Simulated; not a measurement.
# Zr2S: a trial structure relaxed

Where does Zr2S go from the start given, structure listed in a database for this formula (Pnnm, No. 58)?

Program: an electronic-structure code. Level of theory: DFT r2SCAN, scalar-relativistic, plane waves, PAW. These are calculated values, not measurements.

## 1. The system as given

Symmetry: Pnnm, No. 58, orthorhombic system. Conventional cell: a = 12.375 Å, b = 15.364 Å, c = 3.536 Å, α = 90.00°, β = 90.00°, γ = 90.00°. Zr (site symmetry m) has 4 S at 2.65 to 2.67 Å as nearest neighbours. Zr (site symmetry m) has 4 S at 2.66 Å as nearest neighbours. Zr (site symmetry m) has 3 S at 2.66 to 2.82 Å as nearest neighbours. Around Zr (site symmetry m) lie 3 S at 2.73 to 2.83 Å and 8 Zr at 3.08 to 3.22 Å. Around Zr (site symmetry m) lie 5 S at 2.65 to 2.70 Å. Zr (site symmetry m) has 4 S at 2.63 to 2.87 Å as nearest neighbours. Around S (site symmetry m) lie 8 Zr at 2.66 to 2.83 Å. Around S (site symmetry m) lie 8 Zr at 2.66 to 2.87 Å. Only part of the 9 independent sites is listed.

Structure file:

```cif
data_structure
_symmetry_space_group_name_H-M 'Pnnm'
_symmetry_Int_Tables_number 58
_cell_length_a 12.3748
_cell_length_b 15.3638
_cell_length_c 3.5364
_cell_angle_alpha 90.000
_cell_angle_beta 90.000
_cell_angle_gamma 90.000
_cell_volume 672.35
loop_
_atom_site_label
_atom_site_type_symbol
_atom_site_symmetry_multiplicity
_atom_site_Wyckoff_symbol
_atom_site_fract_x
_atom_site_fract_y
_atom_site_fract_z
_atom_site_occupancy
Zr1 Zr 4 g 0.65589 0.47509 0.50000 1
Zr2 Zr 4 g 0.57422 0.25108 0.50000 1
Zr3 Zr 4 g 0.08579 0.41842 0.50000 1
Zr4 Zr 4 g 0.96610 0.10974 0.50000 1
Zr5 Zr 4 g 0.29727 0.29577 0.50000 1
Zr6 Zr 4 g 0.37377 0.08086 0.50000 1
S1 S 4 g 0.92186 0.29079 0.50000 1
S2 S 4 g 0.74665 0.07887 0.50000 1
S3 S 4 g 0.18012 0.15175 0.50000 1
```

## 2. Probe: one point at the start

The input, input.yaml:

```yaml
crystal:
  lattice:
    - [12.3747980004, 0.0, 0.0]
    - [0.0, 15.3638205904, 0.0]
    - [0.0, 0.0, 3.5363827]
  atoms:
    - { symbol: Zr, position: [0.6558854, 0.47509449, 0.5] }
    - { symbol: Zr, position: [0.3441146, 0.52490551, 0.5] }
    - { symbol: Zr, position: [0.8441146, 0.97509449, 0.0] }
    - { symbol: Zr, position: [0.1558854, 0.02490551, 0.0] }
    - { symbol: Zr, position: [0.57422108, 0.25108326, 0.5] }
    - { symbol: Zr, position: [0.42577892, 0.74891674, 0.5] }
    - { symbol: Zr, position: [0.92577892, 0.75108326, 0.0] }
    - { symbol: Zr, position: [0.07422109, 0.24891674, 0.0] }
    - { symbol: Zr, position: [0.08578737, 0.41842348, 0.5] }
    - { symbol: Zr, position: [0.91421264, 0.58157652, 0.5] }
    - { symbol: Zr, position: [0.41421263, 0.91842348, 0.0] }
    - { symbol: Zr, position: [0.58578737, 0.08157652, 0.0] }
    - { symbol: Zr, position: [0.96609989, 0.10974292, 0.5] }
    - { symbol: Zr, position: [0.03390011, 0.89025708, 0.5] }
    - { symbol: Zr, position: [0.53390011, 0.60974292, 0.0] }
    - { symbol: Zr, position: [0.46609989, 0.39025708, 0.0] }
    - { symbol: Zr, position: [0.2972743, 0.29576685, 0.5] }
    - { symbol: Zr, position: [0.7027257, 0.70423315, 0.5] }
    - { symbol: Zr, position: [0.2027257, 0.79576685, 0.0] }
    - { symbol: Zr, position: [0.7972743, 0.20423315, 0.0] }
    - { symbol: Zr, position: [0.37377407, 0.08085774, 0.5] }
    - { symbol: Zr, position: [0.62622593, 0.91914226, 0.5] }
    - { symbol: Zr, position: [0.12622593, 0.58085774, 0.0] }
    - { symbol: Zr, position: [0.87377407, 0.41914226, 0.0] }
    - { symbol: S, position: [0.9218635, 0.29078963, 0.5] }
    - { symbol: S, position: [0.0781365, 0.70921037, 0.5] }
    - { symbol: S, position: [0.5781365, 0.79078963, 0.0] }
    - { symbol: S, position: [0.4218635, 0.20921037, 0.0] }
    - { symbol: S, position: [0.74665064, 0.0788686, 0.5] }
    - { symbol: S, position: [0.25334936, 0.9211314, 0.5] }
    - { symbol: S, position: [0.75334936, 0.5788686, 0.0] }
    - { symbol: S, position: [0.24665064, 0.4211314, 0.0] }
    - { symbol: S, position: [0.18011532, 0.15175491, 0.5] }
    - { symbol: S, position: [0.81988468, 0.84824509, 0.5] }
    - { symbol: S, position: [0.31988468, 0.65175491, 0.0] }
    - { symbol: S, position: [0.68011532, 0.34824509, 0.0] }
basis:
  ecutwfc: 500
kpoints:
  mp_grid: { grid: [2, 2, 6] }
hamiltonian:
  xc: r2scan
scf:
  occupations: { method: gaussian, width: 0.1 }
  lower_state_search: "off"
output:
  forces: true
  stress: true
  eigenvalues: true
```

The run is started by

```bash
> dft run input.yaml --threads 4 --pin off --max-ram 10240MiB --backend cpu --events-out ev --progress --plain --runs-dir out
```

Standard output, shortened:

```text
Warning: RAYON_NUM_THREADS=4 ignored (pool sized by the plan → 4); use --threads N
[...]
Pseudopotentials: kind: paw
Pseudopotential: Zr, paw, valence charge 12, recommended cutoff 500 eV (meta_gga), Zr.paw
Pseudopotential: S, paw, valence charge 6, recommended cutoff 500 eV (meta_gga), S.paw
Functional definition: r2SCAN
[...]
Crystal: 36 atoms, lattice volume = 672.352 Å³
Basis set: ecut = 500 eV, 17137 PW (Γ), exchange–correlation on 384×480×108 points (64 copies of the dense FFT grid, shifted against one another)
Bands: 216, of which v1, the nominal top of the filled ones, is band 180 counted from 1 (179 counted from 0)
Symmetry: 8 space group operations
Space group: Pnnm (ITA 58), of the structure as read, at distance tolerance 8.8e-5 Å
k-points: 16 of 24
[...]
SCF iter   1: F=-111595.403925 eV  HF=-111594.465973 eV  |F-HF|=9.38e-1  |Δ(HF+E_count)|=         —  Δρ=8.32e-3  dr2=5.12e-1  dr2_τ=3.09e-1  ethr=1.77e-3  ⟨swp⟩=6.6  Hψ=14478  notcnv=0  defer=4
[...]
SCF iter   9: F=-111595.701829 eV  HF=-111595.701829 eV  |F-HF|=4.26e-9  |Δ(HF+E_count)|=   5.55e-8  Δρ=1.54e-6  dr2=2.63e-8  dr2_τ=9.42e-10  ethr=2.78e-11  ⟨swp⟩=9.8  Hψ=14496  notcnv=0
[...]
SCF converged after 9 iterations
Free energy (F): -111595.701829 eV
[...]
E sigma→0 (E₀):  -111595.648861 eV
Entropy (-TS):   -0.105936 eV (-2.943 meV/atom)
Fermi energy:    14.968304 eV
[...]
--- Forces (eV/Å), atoms counted from 1 ---
  atom   1  Zr    -0.01126273     0.00378198     0.00000000
  atom   2  Zr     0.01126273    -0.00378198     0.00000000
  atom   3  Zr     0.01126273     0.00378198     0.00000000
  atom   4  Zr    -0.01126273    -0.00378198     0.00000000
  atom   5  Zr     0.03759642    -0.02540215     0.00000000
  atom   6  Zr    -0.03759642     0.02540215     0.00000000
  atom   7  Zr    -0.03759642    -0.02540215     0.00000000
  atom   8  Zr     0.03759642     0.02540215     0.00000000
[...]
--- Stress (GPa, compression-positive) ---
       -0.011431       0.000000       0.000000
        0.000000       0.070876       0.000000
        0.000000       0.000000      -0.077212
  P = ⅓ Tr σ = -0.0059 GPa (-0.059 kbar)
--- Band table (eV; the first three rows and the last of 16) ---
[...]
```

Run time: 71 s. Hardware: 4 threads of Intel Xeon 6975P-C (Granite Rapids), shared host; peak memory 6.6 GiB.

Read-out: pressure 0.0 GPa, largest force 0.05 eV/Å, gap on this mesh none (metal). By this gap the next run takes a mesh of 4×4×10.

(Continued in part 2 of 2.)
